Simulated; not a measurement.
Crystal: Ca2GePd3.

```
Pd Ge Ca
1.0
     2.80569    1.61987    4.12498
    -2.80569    1.61987    4.12498
     0.00000   -3.23973    4.12498
Pd Ge Ca
3 1 2
Direct
  0.50000 0.00000 0.50000
  0.00000 0.50000 0.50000
  0.50000 0.50000 0.00000
  0.50000 0.50000 0.50000
  0.12795 0.12795 0.12795
  0.87205 0.87205 0.87205
```

The cell comes from a database or a generator and needn't be the stable form of this composition.

* Program: an electronic-structure code
* Task: single point
* Functional: PBE
* Potentials or basis: built-in PAW
* Cutoff: 420 eV (not typed: the program's choice for these potentials)
* k mesh: 6 × 6 × 6
* Occupations: fermi-dirac, width 0.05 eV
* Spin: no spin polarisation

On this cell: pressure 2.1 GPa; largest force 0.036 eV/Å; band gap on the k mesh none (metal or under the smearing width).

The same run follows on a disturbed copy (atoms moved at random, drawn with an rms of 0.05 Å):

```
Pd Ge Ca
1.0
     2.80569    1.61987    4.12498
    -2.80569    1.61987    4.12498
     0.00000   -3.23973    4.12498
Pd Ge Ca
3 1 2
Direct
  0.50762 0.01037 0.49436
  0.99466 0.49443 0.50204
  0.49486 0.50474 0.99822
  0.50168 0.50351 0.50438
  0.13550 0.13057 0.12497
  0.87306 0.86897 0.87434
```

Question: What does the disturbed cell give?

Answer: The energy (extrapolated to zero smearing) moves by +4.4 meV/atom; pressure 2.3 GPa; largest force 0.357 eV/Å; band gap on the k mesh none (metal or under the smearing width).

Forces on the atoms (eV/Å):
```
Pd   0.091 -0.181 -0.136
Pd   0.077  0.178  0.300
Pd  -0.039 -0.051  0.194
Ge  -0.120  0.099 -0.247
Ca  -0.007 -0.125 -0.195
Ca  -0.002  0.081  0.084
```

Stress tensor (GPa, compression positive):
```
2.35 0.03 0.07
0.03 2.14 0.13
0.07 0.13 2.47
```

Cost: of two timed runs behind this (PBE single point; inputs of 6 atoms), the shorter needed 5.6 s of wall time and the longer 50 s, on 2 threads of Arm Neoverse V1. Launch command: `dft run input.yaml --threads 2 --pin off --max-ram 5120MiB --backend cpu --events-out ev --progress --plain --runs-dir out`. The hosts were shared, so the times are rough. The program was a development build.
